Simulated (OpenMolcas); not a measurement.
# H2 (hydrogen): HF/ANO-L-VQZP

Aim: the vertical electron affinity of H2 (hydrogen) at HF/ANO-L-VQZP, from 2 runs. 

The results are computed with OpenMolcas 26.06.

**What is known from experiment.**

H₂ is two protons held by a single σ bond made of one electron pair, and its light nuclei make zero-point motion and isotopic mass matter in almost every measured energy. Coulomb explosion imaging of a supersonic jet gives an equilibrium distance of 1.34 a.u., from a Morse fit to the measured potential [9]. This is unusually short against the accepted value of about 1.4 a.u. and is a poor test of a calculated bond length.

The strength of the bond has been measured very precisely in D₂. Laser spectroscopy of a supersonic beam gives an adiabatic ionization energy of 124745.39374 ± 0.00003 cm⁻¹ between rovibrational ground levels, and a thermochemical cycle then gives D₀ = 36748.36228 ± 0.00003 cm⁻¹ for the centroid of the N = 0 level [5]. The static well depth of D₂ is greater than D₀ by the zero-point energy, roughly 0.19 eV. The static adiabatic ionization energy lies above the measured one by roughly 0.09 eV, because the ion is more weakly bound and has less zero-point energy.

Rotation of H₂ appears in the Raman spectrum of para-enriched gas at about 3 bar and room temperature, with lines at 355 (J = 0→2), 586 (1→3), 812 (2→4) and 1032 cm⁻¹ (3→5) [6]. High in the ground-state well, the v = 11 levels of H₂ with J = 1, 3, 4 and 5 lie at 32937.7554 ± 0.0016, 33186.4791 ± 0.0016, 33380.1025 ± 0.0033 and 33615.5371 ± 0.0018 cm⁻¹ above v = 0, J = 0; they were extracted from two-photon EF–X transitions using known EF level energies [7]. They test the anharmonic part of the potential, not a harmonic frequency.

Electronic excitation weakens the bond. In VUV absorption of D₂, the B state has its v = 0 and v = 1 levels (J = 0) at 90633.47 and 91575.79 cm⁻¹ above the ground level, each ± 0.03 cm⁻¹ [4], a much smaller vibrational spacing than in the ground state. The C ¹Πᵤ⁻ level with v = 0, J = 1 lies at 99424.672 ± 0.006 cm⁻¹, an earlier laser value quoted in [4]. The Q(1) line of the D–X (0,0) band of D₂ is at 113162.66 ± 0.06 cm⁻¹ [8].

Electron energy loss shows broader envelopes. Fits averaged over beam energies of 14–25 keV put the main excitation peak at 12.67 ± 0.02 eV in H₂ and 12.80 ± 0.04 eV in D₂, for gas at about 30 K [2]. A fit with three excitation peaks at 18.6 keV, on gas with 96 % D₂, gives 11.793 ± 0.020, 12.730 ± 0.005 and 14.875 ± 0.011 eV [3]. The two D₂ values near 12.8 eV are not the same quantity: the first is the only excitation peak in its fit, the second is one of three.

The closed shell interacts only weakly with rare gases. At room temperature, the second virial coefficient of the deuteron shielding of dilute D₂, after subtraction of an estimated bulk susceptibility term, is −0.55 ± 0.20 in He, 0.27 ± 0.09 in Ne and −3.78 ± 0.62 ppm mL/mol in Ar [1]. The Ne value is a small difference of two large terms and is opposite in sign to the calculated −0.38 ppm mL/mol, so its sign is not secure.

Sources

[1] "Weak intermolecular interactions in gas-phase NMR" (2011, arXiv:1107.5261)
[2] "Electron scattering on hydrogen and deuterium molecules at 14-25 keV by the "Troitsk nu-mass" experiment" (2016, arXiv:1603.04243)
[3] "Precision measurement of the electron energy-loss function in tritium and deuterium gas for the KATRIN experiment" (2021, arXiv:2105.06930)
[4] "VUV Fourier-transform absorption study of the Lyman and Werner bands in D2" (2012, arXiv:1204.3024)
[5] "Improved Ionization and Dissociation Energies of the Deuterium Molecule" (2022, arXiv:2202.00532)
[6] "Reconversion of Parahydrogen Gas in Surfactant-Coated Glass NMR Tubes" (2023, doi:10.3390/molecules28052329)
[7] "Precision measurements and test of molecular theory in highly excited vibrational states of H2 (v = 11)" (2016, doi:10.1007/s00340-016-6570-1)
[8] "VUV Spectroscopic Study of the D^1\Pi State of Molecular Deuterium" (2013, arXiv:1301.0415)
[9] "Determination of the He-He, Ne-Ne, Ar-Ar, and H$_{2}$ interaction potential by wave function imaging" (2018, arXiv:1802.02787)

This is context; the session makes no direct comparison.

## Step 1: The molecule

H2: 2 atoms, total charge 0, spin state singlet. As SMILES, `[H][H]`. The coordinates come from a PBE0-D4/def2-TZVP relaxation.

Bond lengths: H1–H2 0.746 Å.

## Step 2: The energy at HF/ANO-L-VQZP

Input file job.input:

```
&gateway
 coord
 2
 bohr
 H      0.60338955    -0.18746083     0.31274967
 H     -0.60338955     0.18746083    -0.31274967
 basis=ANO-L-VQZP
 group=NoSym

&seward

&scf
 prorbitals=1 1
```

Run with:

```console
$ export MOLCAS_MEM=1860
$ pymolcas job.input > job.log
```

Standard output, cut to the lines that bear on the results:

```text
--- Start Module: gateway ---
[...]
--- Stop Module: gateway /rc=_RC_ALL_IS_WELL_ ---
--- Start Module: seward ---
[...]
      Basis functions           46
--- Stop Module: seward /rc=_RC_ALL_IS_WELL_ ---
--- Start Module: scf ---
[...]
       Convergence after   7 Iterations
[...]
::    Total SCF energy                                 -1.1334807538
[...]
      Total spin, S                                     0.0000000000
[...]
      Total electronic charge=    2.000000
      Total            charge=   -0.000000
[...]
      Dipole Moment (debye):
      Origin of the operator (angstrom)=    0.0000    0.0000   -0.0000
                   X=  8.6095E-14               Y= -2.6830E-14               Z=  4.3854E-14           Total=  1.0028E-13
      Quadrupole Moment (debye*angstrom):
[...]
--- Stop Module: scf /rc=_RC_ALL_IS_WELL_ ---
[...]
```

It took 1.6 s on 1 thread of Arm Neoverse V2, shared host; peak memory 0.38 GiB.

## Step 3: The doublet anion, same level

Input file job.inp:

```
&GATEWAY
  COORD
  2
  bohr
  H      0.60338955    -0.18746083     0.31274967
  H     -0.60338955     0.18746083    -0.31274967
  BASIS=ANO-L-VQZP
  GROUP=NoSym

&SEWARD

&SCF
  UHF
  CHARGE=-1
  SPIN=2
  PRORBITALS=1 1
```

Run with:

```console
$ export MOLCAS_MEM=1860
$ pymolcas job.inp > job.log
```

Standard output, cut to the lines that bear on the results:

```text
--- Start Module: gateway ---
[...]
--- Stop Module: gateway /rc=_RC_ALL_IS_WELL_ ---
--- Start Module: seward ---
[...]
      Basis functions           46
--- Stop Module: seward /rc=_RC_ALL_IS_WELL_ ---
--- Start Module: scf ---
[...]
       Convergence after  12 Iterations
[...]
::    Total SCF energy                                 -1.0738176379
[...]
      Total spin, S                                     0.5002304666
[...]
      Total electronic charge=    3.000000
      Total            charge=   -1.000000
[...]
      Dipole Moment (debye):
      Origin of the operator (angstrom)=    0.0000    0.0000   -0.0000
                   X= -6.9202E-12               Y=  1.7142E-12               Z= -3.6259E-12           Total=  7.9985E-12
      Center of Charge (angstrom)
[...]
--- Stop Module: scf /rc=_RC_ALL_IS_WELL_ ---
[...]
```

Wall time 1.9 s (1 thread of Arm Neoverse V2, shared host); peak memory 0.38 GiB.

## Step 4: What came out

Level: HF/ANO-L-VQZP.

| quantity | value |
| --- | --- |
| singlet H2: total energy | -1.13348 Eh |
| singlet H2: dipole moment | 0.00 D |
| singlet H2: HOMO energy | -16.14 eV |
| singlet H2: LUMO energy | 1.63 eV |
| singlet H2: HOMO–LUMO gap | 17.77 eV |
| doublet anion: total energy | -1.07382 Eh |
| doublet anion: HOMO energy (highest over α and β) | 1.62 eV |
| doublet anion: LUMO energy (lowest over α and β) | 5.15 eV |
| doublet anion: ⟨S²⟩ | 0.750 |
| vertical electron affinity (to the doublet anion) | -1.624 eV |

**Reading.** The anion lies 1.62 eV (157 kJ/mol) above the neutral: the electron isn't bound at this level, and such a value depends on the basis. Without diffuse functions anions come out too high. Hartree–Fock misses the correlation that binds many anions. The HOMO (doublet anion) lies at positive energy, 1.62 eV: the electron is unbound at this level or held by a compact basis; values depend on the basis.
